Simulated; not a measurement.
# Sr: substituted relatives

Aim: put other elements on the sites of Sr (Sr → Pb; Sr → Y), relax each crystal within the symmetry of the start, and see how size, gap and stability follow.

Computed with an electronic-structure code (DFT PBE, scalar-relativistic, plane waves, PAW, unless a step's input says otherwise).

3 further runs of the same task are left out: 3 set aside as unsound or not needed.

## (1) The structure to begin with

Symmetry: P6_3/mmc, No. 194, hexagonal system. The conventional cell has a = 4.268 Å, b = 4.268 Å, c = 7.013 Å, α = 90.00°, β = 90.00°, γ = 120.00°. Around Sr (site symmetry -6m2) lie 12 Sr at 4.27 to 4.29 Å.

Coordinates:

```
Sr
1.0
     4.26776    0.00000    0.00000
    -2.13388    3.69599    0.00000
     0.00000    0.00000    7.01332
Sr
2
Direct
  0.33333 0.66667 0.25000
  0.66667 0.33333 0.75000
```

This cell was relaxed beforehand with the same method: volume 55.31 Å³/atom, gap on the mesh none (metal).

## (2) The substitution Sr → Pb

The start of Pb: fractional positions of relaxed Sr, cell scaled by 0.817, a guess from tabulated radii.

## (3) A first look at the start (Pb)

Contents of input.yaml:

```yaml
crystal:
  lattice:
    - [3.4886579017, 0.0, 0.0]
    - [-1.7443289508, 3.0212663679, 0.0]
    - [0.0, 0.0, 5.7330027493]
  atoms:
    - { symbol: Pb, position: [0.3333333333, 0.6666666667, 0.25] }
    - { symbol: Pb, position: [0.6666666667, 0.3333333333, 0.75] }
basis:
  ecutwfc: 420
kpoints:
  mp_grid: { grid: [6, 6, 4] }
hamiltonian:
  xc: pbe
scf:
  occupations: { method: gaussian, width: 0.1 }
output:
  forces: true
  stress: true
  eigenvalues: true
```

Run with:

```sh
$ dft run input.yaml --threads 1 --pin off --max-ram 1331MiB --backend cpu --events-out ev --progress --plain --runs-dir out
```

What it wrote (excerpt; [...] marks lines left out):

```text
Warning: RAYON_NUM_THREADS=1 ignored (pool sized by the plan → 1); use --threads N
[...]
Pseudopotentials: kind: paw
Pseudopotential: Pb, paw, valence charge 14, recommended cutoff 420 eV (normal), Pb.paw
Functional definition: PBE
[...]
Crystal: 2 atoms, lattice volume = 60.427 Å³
Basis set: ecut = 420 eV, 1165 PW (Γ), exchange–correlation on 48×48×80 points (8 copies of the dense FFT grid, shifted against one another)
Bands: 18, of which v1, the nominal top of the filled ones, is band 14 counted from 1 (13 counted from 0)
Symmetry: 24 space group operations
Space group: P63/mmc (ITA 194), of the structure as read, at distance tolerance 3.9e-5 Å
k-points: 21 of 144
[...]
SCF converged after 6 iterations
Free energy (F): -23812.697884 eV
[...]
E sigma→0 (E₀):  -23812.690947 eV
Entropy (-TS):   -0.013875 eV (-6.938 meV/atom)
Fermi energy:    10.990641 eV
[...]
--- Forces (eV/Å), atoms counted from 1 ---
  atom   1  Pb     0.00000000    -0.00000000    -0.00000000
  atom   2  Pb     0.00000000     0.00000000     0.00000000
[...]
--- Stress (GPa, compression-positive) ---
        2.828116       0.000000      -0.000000
        0.000000       2.828116       0.000000
       -0.000000       0.000000       2.957835
  P = ⅓ Tr σ = 2.8714 GPa (28.714 kbar)
--- Band table (eV; the first three rows and the last of 21) ---
  k-point 0: bands = ["-6.0869", "-6.0598", "-6.0418", "-6.0418", "-6.0212", "-6.0212", "-5.9594", "-5.9594", "-5.7959", "-5.7959", "-0.7523", "2.8459", "6.7891", "16.6801", "16.6801", "18.4419", "18.4419", "18.4817"]
[...]
```

Wall time 2.4 s (1 thread of Arm Neoverse N1, shared host); peak memory 0.29 GiB.

The probe gives pressure 2.9 GPa, largest force 0.00 eV/Å, gap on this mesh none (metal). The gap decides the next run's mesh: 15×15×8 points.

## (4) The relaxation (Pb)

input.yaml: that of step 3 with these lines changed.

```diff
@@ -11,3 +11,3 @@
 kpoints:
-  mp_grid: { grid: [6, 6, 4] }
+  mp_grid: { grid: [15, 15, 8] }
 hamiltonian:
@@ -20 +20,6 @@
   eigenvalues: true
+relax:
+  adjacent_minimum: "off"
+  f_tol: 0.01
+  max_steps: 60
+  cell: { stress_tol: 0.1 }
```

Run with:

```sh
$ dft run input.yaml --threads 1 --pin off --max-ram 1331MiB --backend cpu --events-out ev --progress --plain --runs-dir out
```

What it wrote:

```text
Warning: RAYON_NUM_THREADS=1 ignored (pool sized by the plan → 1); use --threads N
Engine: dft, aarch64-unknown-linux-gnu
[... 3 set-up lines as earlier in the session ...]
  parameter kappa = 0.804
  parameter beta = 0.06672455060314922
  exchange = pbe_x(kappa = kappa, mu = beta*pi^2/3)
  correlation = pbe_c(beta = beta)
Crystal: 2 atoms, lattice volume = 60.427 Å³
Basis set: ecut = 420 eV, 1165 PW (Γ), exchange–correlation on 48×48×80 points (8 copies of the dense FFT grid, shifted against one another)
Bands: 18, of which v1, the nominal top of the filled ones, is band 14 counted from 1 (13 counted from 0)
[... 2 set-up lines as earlier in the session ...]
k-points: 135 of 1800
Non-local potential: Pb, projectors of the file, l = 0: 2, l = 1: 2, l = 2: 2, l = 3: 2
PAW form: soft (Blöchl's): semilocal exchange-correlation on the pseudo side does not see the compensation charge
PAW one-centre angular grid: Pb, 590 points (default); XC on 64 Gauss nodes
Initial density: superposition of atomic densities (neutral atoms: chi_scale 0, normalization atom), corrected by the library's trained network
Initial wavefunctions: pseudopotential atomic-orbital guess
Functional: x = pbe(κ = 0.804, μ = 0.2195149727645171), c = pbe(β = 0.06672455060314922)
SCF iter   1: F=—  HF=-23812.789871 eV  |F-HF|=—  |Δ(HF+E_count)|=         —  Δρ=7.12e-4  dr2=2.95e-4  ethr=1.77e-3  ⟨swp⟩=5.9  Hψ=11274  notcnv=0
preconditioner: auto → Kerker (q_TF=auto, 2.400 Å⁻¹)  [metal: Δε(μ)=0.080 eV  Ē_g=16.801 eV  σ=0.100 eV  W_gap=0.43  n_scr=22 (ndim 8)  ℏωp=25.3 eV  f_vac=0.000  D(μ)=0.62/eV (n_scr^D=2)]
SCF iter   2: F=—  HF=-23812.788406 eV  |F-HF|=—  |Δ(HF+E_count)|=   1.46e-3  Δρ=5.68e-4  dr2=1.77e-4  ethr=1.05e-6  ⟨swp⟩=2.3  Hψ=5487  notcnv=0
SCF iter   3: F=—  HF=-23812.788427 eV  |F-HF|=—  |Δ(HF+E_count)|=   2.10e-5  Δρ=2.34e-4  dr2=3.89e-5  ethr=6.32e-7  ⟨swp⟩=2.5  Hψ=4344  notcnv=0
SCF iter   4: F=—  HF=-23812.788424 eV  |F-HF|=—  |Δ(HF+E_count)|=   2.67e-6  Δρ=1.43e-4  dr2=7.91e-6  ethr=1.39e-7  ⟨swp⟩=2.0  Hψ=4270  notcnv=0
SCF iter   5: F=—  HF=-23812.788422 eV  |F-HF|=—  |Δ(HF+E_count)|=   2.46e-6  Δρ=5.65e-5  dr2=1.33e-6  ethr=2.82e-8  ⟨swp⟩=2.8  Hψ=4284  notcnv=0
SCF iter   6: F=—  HF=-23812.788421 eV  |F-HF|=—  |Δ(HF+E_count)|=   5.77e-7  Δρ=1.83e-5  dr2=1.55e-7  ethr=4.73e-9  ⟨swp⟩=2.0  Hψ=3736  notcnv=0
SCF iter   7: F=-23812.788421 eV  HF=-23812.788421 eV  |F-HF|=2.10e-9  |Δ(HF+E_count)|=   6.39e-8  Δρ=2.67e-6  dr2=3.60e-9  ethr=3.57e-10  ⟨swp⟩=5.8  Hψ=10404  notcnv=0
SCF 1 converged in 7 iterations: F = -23812.788421 eV  dr2 = 3.60e-9
relax step   1: F+E_penalty+E_count = -23812.78842096 eV  Δ(F+E_penalty+E_count) = +0.000e0 eV  max|allowed force component| = 5.551e-17 eV/Å  Δτ_max = 0.0000 Å  P = +2.406 GPa  Ω = 60.427 Å³  (7 SCF iters, dr2 threshold 1.00e-7 eV, accepted)
Crystal: 2 atoms, lattice volume = 64.098 Å³
Basis set: ecut = 420 eV, 1249 PW (Γ), exchange–correlation on 48×48×80 points (8 copies of the dense FFT grid, shifted against one another)
Initial density: handed on by an earlier stage of this run
Initial wavefunctions: those handed on with the density
iter 1 solved again at ethr=4.07e-7 eV; its pass at ethr=3.10e-3 eV (dr2=1.14e-4 eV) is discarded
SCF iter   1: F=—  HF=-23812.810866 eV  |F-HF|=—  |Δ(HF+E_count)|=         —  Δρ=6.36e-4  dr2=2.90e-4  ethr=4.07e-7  ⟨swp⟩=3.0  Hψ=16810  notcnv=0
eigensolver tolerance schedule calibrated: the retry pair's looser diagonalisation under-reported the residual by θ = 0.61 (0.16/decade); ethr = c·dr2/N_el runs at the constant in force after the calibration composes with the one it found (an armed cap, an earlier calibration), c = 4.1e-2
preconditioner: auto → Kerker (q_TF=auto, 2.377 Å⁻¹)  [metal: Δε(μ)=0.007 eV  Ē_g=16.599 eV  σ=0.100 eV  W_gap=0.04  n_scr=22 (ndim 8)  ℏωp=24.5 eV  f_vac=0.000  D(μ)=0.77/eV (n_scr^D=2)]
SCF iter   2: F=—  HF=-23812.810817 eV  |F-HF|=—  |Δ(HF+E_count)|=   4.92e-5  Δρ=3.58e-4  dr2=8.47e-5  ethr=4.07e-7  ⟨swp⟩=2.0  Hψ=4315  notcnv=0
SCF iter   3: F=—  HF=-23812.810818 eV  |F-HF|=—  |Δ(HF+E_count)|=   7.07e-7  Δρ=1.11e-4  dr2=7.01e-6  ethr=1.24e-7  ⟨swp⟩=2.0  Hψ=4318  notcnv=0
SCF iter   4: F=—  HF=-23812.810820 eV  |F-HF|=—  |Δ(HF+E_count)|=   1.98e-6  Δρ=1.99e-5  dr2=3.60e-7  ethr=1.02e-8  ⟨swp⟩=2.0  Hψ=2968  notcnv=0
SCF iter   5: F=-23812.810820 eV  HF=-23812.810820 eV  |F-HF|=1.10e-9  |Δ(HF+E_count)|=   1.62e-7  Δρ=4.94e-6  dr2=2.43e-8  ethr=2.92e-10  ⟨swp⟩=5.3  Hψ=9290  notcnv=0
SCF 2 converged in 5 iterations: F = -23812.810820 eV  dr2 = 2.43e-8
relax step   2: F+E_penalty+E_count = -23812.81082006 eV  Δ(F+E_penalty+E_count) = -2.240e-2 eV  max|allowed force component| = 6.592e-17 eV/Å  Δτ_max = 0.0000 Å  P = -0.263 GPa  Ω = 64.098 Å³  energy of the carried Pulay correction = -5.053e-4 eV  (5 SCF iters, dr2 threshold 2.00e-7 eV, accepted)
Crystal: 2 atoms, lattice volume = 63.717 Å³
Basis set: ecut = 420 eV, 1237 PW (Γ), exchange–correlation on 48×48×80 points (8 copies of the dense FFT grid, shifted against one another)
iter 1 solved again at ethr=2.16e-7 eV; its pass at ethr=3.10e-3 eV (dr2=6.06e-5 eV) is discarded
SCF iter   1: F=—  HF=-23812.811225 eV  |F-HF|=—  |Δ(HF+E_count)|=         —  Δρ=5.89e-5  dr2=2.30e-6  ethr=2.16e-7  ⟨swp⟩=3.0  Hψ=13880  notcnv=0
preconditioner: auto → Kerker (q_TF=auto, 2.379 Å⁻¹)  [metal: Δε(μ)=0.018 eV  Ē_g=16.606 eV  σ=0.100 eV  W_gap=0.10  n_scr=22 (ndim 8)  ℏωp=24.6 eV  f_vac=0.000  D(μ)=0.75/eV (n_scr^D=2)]
SCF iter   2: F=—  HF=-23812.811217 eV  |F-HF|=—  |Δ(HF+E_count)|=   8.22e-6  Δρ=3.21e-5  dr2=5.84e-7  ethr=8.22e-9  ⟨swp⟩=2.5  Hψ=4270  notcnv=0
SCF iter   3: F=-23812.811217 eV  HF=-23812.811217 eV  |F-HF|=1.76e-8  |Δ(HF+E_count)|=   8.89e-8  Δρ=1.03e-5  dr2=4.35e-8  ethr=6.62e-10  ⟨swp⟩=6.8  Hψ=11269  notcnv=0
SCF 3 converged in 3 iterations: F = -23812.811217 eV  dr2 = 4.35e-8
relax step   3: F+E_penalty+E_count = -23812.81121668 eV  Δ(F+E_penalty+E_count) = -3.966e-4 eV  max|allowed force component| = 5.089e-17 eV/Å  Δτ_max = 0.0000 Å  P = -0.026 GPa  Ω = 63.717 Å³  energy of the carried Pulay correction = -4.551e-4 eV  (3 SCF iters, dr2 threshold 1.85e-7 eV, accepted)
Initial wavefunctions: pseudopotential atomic-orbital guess (no wavefunctions were taken with the density)
iter 1 solved again at ethr=1.62e-7 eV; its pass at ethr=3.10e-3 eV (dr2=4.53e-5 eV) is discarded
SCF iter   1: F=—  HF=-23812.811682 eV  |F-HF|=—  |Δ(HF+E_count)|=         —  Δρ=7.72e-5  dr2=6.85e-7  ethr=1.62e-7  ⟨swp⟩=3.6  Hψ=18632  notcnv=0
preconditioner: auto → Kerker (q_TF=auto, 2.379 Å⁻¹)  [metal: Δε(μ)=0.018 eV  Ē_g=16.607 eV  σ=0.100 eV  W_gap=0.10  n_scr=22 (ndim 8)  ℏωp=24.6 eV  f_vac=0.000  D(μ)=0.75/eV (n_scr^D=2)]
SCF iter   2: F=—  HF=-23812.811677 eV  |F-HF|=—  |Δ(HF+E_count)|=   4.84e-6  Δρ=3.94e-5  dr2=1.52e-7  ethr=2.45e-9  ⟨swp⟩=2.7  Hψ=4347  notcnv=0
SCF iter   3: F=—  HF=-23812.811678 eV  |F-HF|=—  |Δ(HF+E_count)|=   1.31e-6  Δρ=6.25e-6  dr2=8.07e-9  ethr=5.44e-10  ⟨swp⟩=2.0  Hψ=4291  notcnv=0
SCF iter   4: F=—  HF=-23812.811678 eV  |F-HF|=—  |Δ(HF+E_count)|=   2.07e-8  Δρ=6.66e-7  dr2=3.86e-10  ethr=2.88e-11  ⟨swp⟩=2.0  Hψ=3033  notcnv=0
SCF iter   5: F=-23812.811678 eV  HF=-23812.811678 eV  |F-HF|=1.46e-11  |Δ(HF+E_count)|=  2.51e-10  Δρ=2.39e-7  dr2=4.20e-11  ethr=1.00e-12  ⟨swp⟩=6.0  Hψ=10569  notcnv=0
SCF 4 converged in 5 iterations: F = -23812.811678 eV  dr2 = 4.20e-11
relax step   4: F+E_penalty+E_count = -23812.81167832 eV  Δ(F+E_penalty+E_count) = -4.616e-4 eV  max|allowed force component| = 6.476e-17 eV/Å  Δτ_max = 0.0000 Å  P = -0.026 GPa  Ω = 63.717 Å³  stress off target by 2.97e-2 GPa  SCF on the basis re-selected at this cell (its energy is not comparable with the rows above)  (5 SCF iters)
basis re-selected at this cell: Δ(F+E_penalty+E_count) = -4.616e-4 eV, ΔP = -0.000 GPa vs the last step (what re-selecting the basis moved, of the pressure what is left beyond the Pulay correction that the steps carried, after the strain that the cell walked since its last selection, with what the two solves' SCF thresholds leave and, on support functions, any second-order correction that the steps lacked; it is no measure of the basis error at this ecutwfc). This SCF's stress stands 2.97e-2 GPa from its target on what of the cell is left free (relax.cell.stress_tol is 1.00e-1 GPa) and its largest allowed force component is 6.48e-17 eV/Å (relax.f_tol is 1.00e-2 eV/Å): within both
SCF converged after 5 iterations
Free energy (F): -23812.811678 eV
Harris-Foulkes:  -23812.811678 eV  (|F-HF|=1.46e-11)
Internal energy: -23812.807920 eV  (E = F + TS)
E sigma→0 (E₀):  -23812.809799 eV
Entropy (-TS):   -0.003758 eV (-1.879 meV/atom)
Fermi energy:    10.208532 eV
--- Per-component energies (eV) ---
  E_band       = -92.623002
  E_kinetic    = 576.719908
  E_local      = -2095.654448  (includes V_loc(G=0)·N_el)
  E_nonlocal   = 699.074236
  E_hartree    = 830.425468
  E_xc         = -441.072717
  E_vxc        = -264.331104  (∫ρ·V_xc dr)
  E_paw        = -20811.004895  (= ΣΔE_a)
  E_vpaw       = -669.282678  (= ΣTr[D̂ρ^β])
  E_aug_tail   = 0.000099  (compensation charges beyond the density's cutoff)
  E_ewald      = -2571.295572
  E_smearing   = -0.003758  (= −TS)
  E_closure    = 0.000000  (closes the sum)
  Σ components = -23812.811678   (vs F -23812.811678, Δ=0.00e0)
--- Forces (eV/Å), atoms counted from 1 ---
  atom   1  Pb     0.00000000     0.00000000    -0.00000000
  atom   2  Pb    -0.00000000    -0.00000000     0.00000000
  max |Σ_I F_I| component: 1.85e-17 eV/Å
--- Stress (GPa, compression-positive) ---
       -0.029667       0.000000       0.000000
        0.000000      -0.029667      -0.000000
        0.000000      -0.000000      -0.019498
  P = ⅓ Tr σ = -0.0263 GPa (-0.263 kbar)
--- Band table (eV; the first three rows and the last of 135) ---
  k-point 0: bands = ["-6.8245", "-6.8099", "-6.7879", "-6.7879", "-6.7710", "-6.7710", "-6.7204", "-6.7204", "-6.5822", "-6.5822", "-1.1767", "2.0983", "6.2660", "15.6391", "15.6391", "17.2394", "17.2776", "17.2776"]
  k-point 1: bands = ["-6.8233", "-6.8097", "-6.7923", "-6.7923", "-6.7738", "-6.7738", "-6.7101", "-6.7101", "-6.5854", "-6.5854", "-1.1062", "1.8177", "6.6986", "15.6948", "15.6948", "16.2705", "17.2123", "17.2123"]
  k-point 2: bands = ["-6.8200", "-6.8094", "-6.7988", "-6.7988", "-6.7810", "-6.7810", "-6.6868", "-6.6868", "-6.5950", "-6.5950", "-0.8952", "1.2036", "7.7673", "14.4821", "15.8568", "15.8568", "17.0244", "17.0244"]
  k-point 134: bands = ["-6.8253", "-6.8253", "-6.7346", "-6.7346", "-6.6845", "-6.6845", "-6.6795", "-6.6795", "-6.5755", "-6.5755", "3.2040", "3.2040", "7.9196", "7.9196", "8.8582", "8.8582", "14.8537", "14.8537"]
--- Relaxed structure (3 steps of the walk, 3 accepted, 1 SCFs on fresh bases) ---
  F+E_penalty+E_count = -23812.81167832 eV   max|allowed force component| = 6.476e-17 eV/Å   (the final SCF, on the basis selected at the relaxed cell)
  cell:  # Å, volume = 63.7169 Å³
    - [3.547470524502405, -2.935416999362629e-11, 2.36478785507306e-18]
    - [-1.7737352622257812, 3.0721995934102666, -1.1823939275195773e-18]
    - [3.886117715420183e-18, 1.2098956287027802e-32, 5.846372647908409]
  atoms:
    - { symbol: Pb, position: [0.3333333333333333, 0.6666666666666666, 0.25] }
    - { symbol: Pb, position: [0.6666666666666665, 0.3333333333333333, 0.75] }
```

It took 55 s on 1 thread of Arm Neoverse N1, shared host; peak memory 0.41 GiB.

Step by step:

| step | energy from step 1 (eV/cell) | largest force component (eV/Å) | pressure (GPa) | volume (Å³) |
| --- | --- | --- | --- | --- |
| 1 | 0.0000 | 0.0000 | 2.41 | 60.43 |
| 2 | -0.0224 | 0.0000 | -0.26 | 64.10 |
| 3 | -0.0228 | 0.0000 | -0.03 | 63.72 |
| 4 | -0.0233 | 0.0000 | -0.03 | 63.72 |

Step 1 is the start. Step 4 repeats the geometry before it on a plane-wave basis chosen anew for that cell, so its energy need not be comparable with the rows above.

|  | before | after | change |
| --- | --- | --- | --- |
| a (Å) | 3.489 | 3.547 | +1.7 % |
| b (Å) | 3.489 | 3.547 | +1.7 % |
| c (Å) | 5.733 | 5.846 | +2.0 % |
| volume (Å³/atom) | 30.21 | 31.86 | +5.4 % |
| shortest distance (Å) | 3.489 | 3.547 | +1.7 % |
| space group (0.01 Å) | P6_3/mmc | P6_3/mmc | same |

The run keeps the 24 symmetry operations of the start, so it could not have lowered the symmetry.

## (5) Changed: ecutwfc 550 eV, mp_grid.grid [19, 19, 10]

Contents of input.yaml:

```yaml
crystal:
  lattice:
    - [3.5474705245, 0.0, 0.0]
    - [-1.7737352622, 3.0721995934, 0.0]
    - [0.0, 0.0, 5.8463726479]
  atoms:
    - { symbol: Pb, position: [0.3333333333, 0.6666666667, 0.25] }
    - { symbol: Pb, position: [0.6666666667, 0.3333333333, 0.75] }
basis:
  ecutwfc: "550 eV"
kpoints:
  mp_grid: { grid: [19, 19, 10] }
hamiltonian:
  xc: pbe
scf:
  occupations: { method: gaussian, width: 0.1 }
output:
  forces: true
  eigenvalues: true
  stress: true
```

Run with:

```sh
$ dft run input.yaml --threads 1 --pin off --max-ram 1331MiB --backend cpu --events-out ev --progress --plain --runs-dir out
```

What it wrote (excerpt; [...] marks lines left out):

```text
Warning: RAYON_NUM_THREADS=1 ignored (pool sized by the plan → 1); use --threads N
[...]
[... 3 set-up lines as earlier in the session ...]
[...]
Crystal: 2 atoms, lattice volume = 63.717 Å³
Basis set: ecut = 550 eV, 1835 PW (Γ), exchange–correlation on 60×60×90 points (8 copies of the dense FFT grid, shifted against one another)
[...]
  atom   2  Pb     0.00000000     0.00000000     0.00000000
[...]
--- Stress (GPa, compression-positive) ---
       -0.128344      -0.000000       0.000000
        0.000000      -0.128344       0.000000
        0.000000       0.000000       0.373407
  P = ⅓ Tr σ = 0.0389 GPa (0.389 kbar)
--- Band table (eV; the first three rows and the last of 240) ---
  k-point 0: bands = ["-6.8221", "-6.8072", "-6.7887", "-6.7887", "-6.7718", "-6.7718", "-6.7184", "-6.7184", "-6.5803", "-6.5803", "-1.1762", "2.0985", "6.2681", "15.6396", "15.6396", "17.2413", "17.2772", "17.2772"]
[...]
```

It took 32 s on 1 thread of Arm Neoverse N1, shared host; peak memory 0.57 GiB.

| run | ending | energy change | pressure (GPa) | gap (eV) | force (eV/Å) | cycles | time |
| --- | --- | --- | --- | --- | --- | --- | --- |
| step 4 | converged | 0 | 0.0 | 0.00 | 0.00 | - | 55 s |
| variant | converged | +1.9 meV/atom | 0.0 | 0.00 | 0.00 | 6 | 32 s |

Changing the cutoff and k-point mesh moves the energy by +1.9 meV/atom. More than one kind of setting changed, and this run alone doesn't tell their shares apart.

## (6) Swap Sr → Y

Y starts from the relaxed positions of Sr, with all lengths scaled by 0.982, a guess from tabulated radii.

## (7) A first look at the start (Y)

Contents of input.yaml:

```yaml
crystal:
  lattice:
    - [4.1899830315, 0.0, 0.0]
    - [-2.0949915158, 3.6286317467, 0.0]
    - [0.0, 0.0, 6.885508673]
  atoms:
    - { symbol: "Y", position: [0.3333333333, 0.6666666667, 0.25] }
    - { symbol: "Y", position: [0.6666666667, 0.3333333333, 0.75] }
basis:
  ecutwfc: 420
kpoints:
  mp_grid: { grid: [6, 6, 4] }
hamiltonian:
  xc: pbe
scf:
  occupations: { method: gaussian, width: 0.1 }
output:
  forces: true
  stress: true
  eigenvalues: true
```

Run with:

```sh
$ dft run input.yaml --threads 1 --pin off --max-ram 1331MiB --backend cpu --events-out ev --progress --plain --runs-dir out
```

What it wrote (excerpt; [...] marks lines left out):

```text
[...]
SCF converged after 6 iterations
Free energy (F): -7695.860803 eV
[...]
E sigma→0 (E₀):  -7695.844324 eV
Entropy (-TS):   -0.032958 eV (-16.479 meV/atom)
Fermi energy:    5.032116 eV
[...]
--- Forces (eV/Å), atoms counted from 1 ---
  atom   1  Y     -0.00000000    -0.00000000     0.00000000
  atom   2  Y      0.00000000     0.00000000     0.00000000
[...]
--- Stress (GPa, compression-positive) ---
       -8.232207      -0.000000       0.000000
       -0.000000      -8.232207       0.000000
        0.000000       0.000000      -9.238789
  P = ⅓ Tr σ = -8.5677 GPa (-85.677 kbar)
--- Band table (eV; the first three rows and the last of 21) ---
  k-point 0: bands = ["-38.9429", "-38.9366", "-18.8730", "-18.7954", "-18.7954", "-18.7816", "-18.7816", "-18.7784", "1.2293", "3.5583", "5.0019", "6.2185", "6.2806", "6.2806", "6.5442"]
[...]
```

It took 3 s on 1 thread of Arm Neoverse N1, shared host; peak memory 0.33 GiB.

The probe gives pressure -8.6 GPa, largest force 0.00 eV/Å, gap on this mesh none (metal). With stress or forces this large, a rough relaxation on a coarse mesh goes ahead of the careful one.

(Part 1 of 3 ends here.)
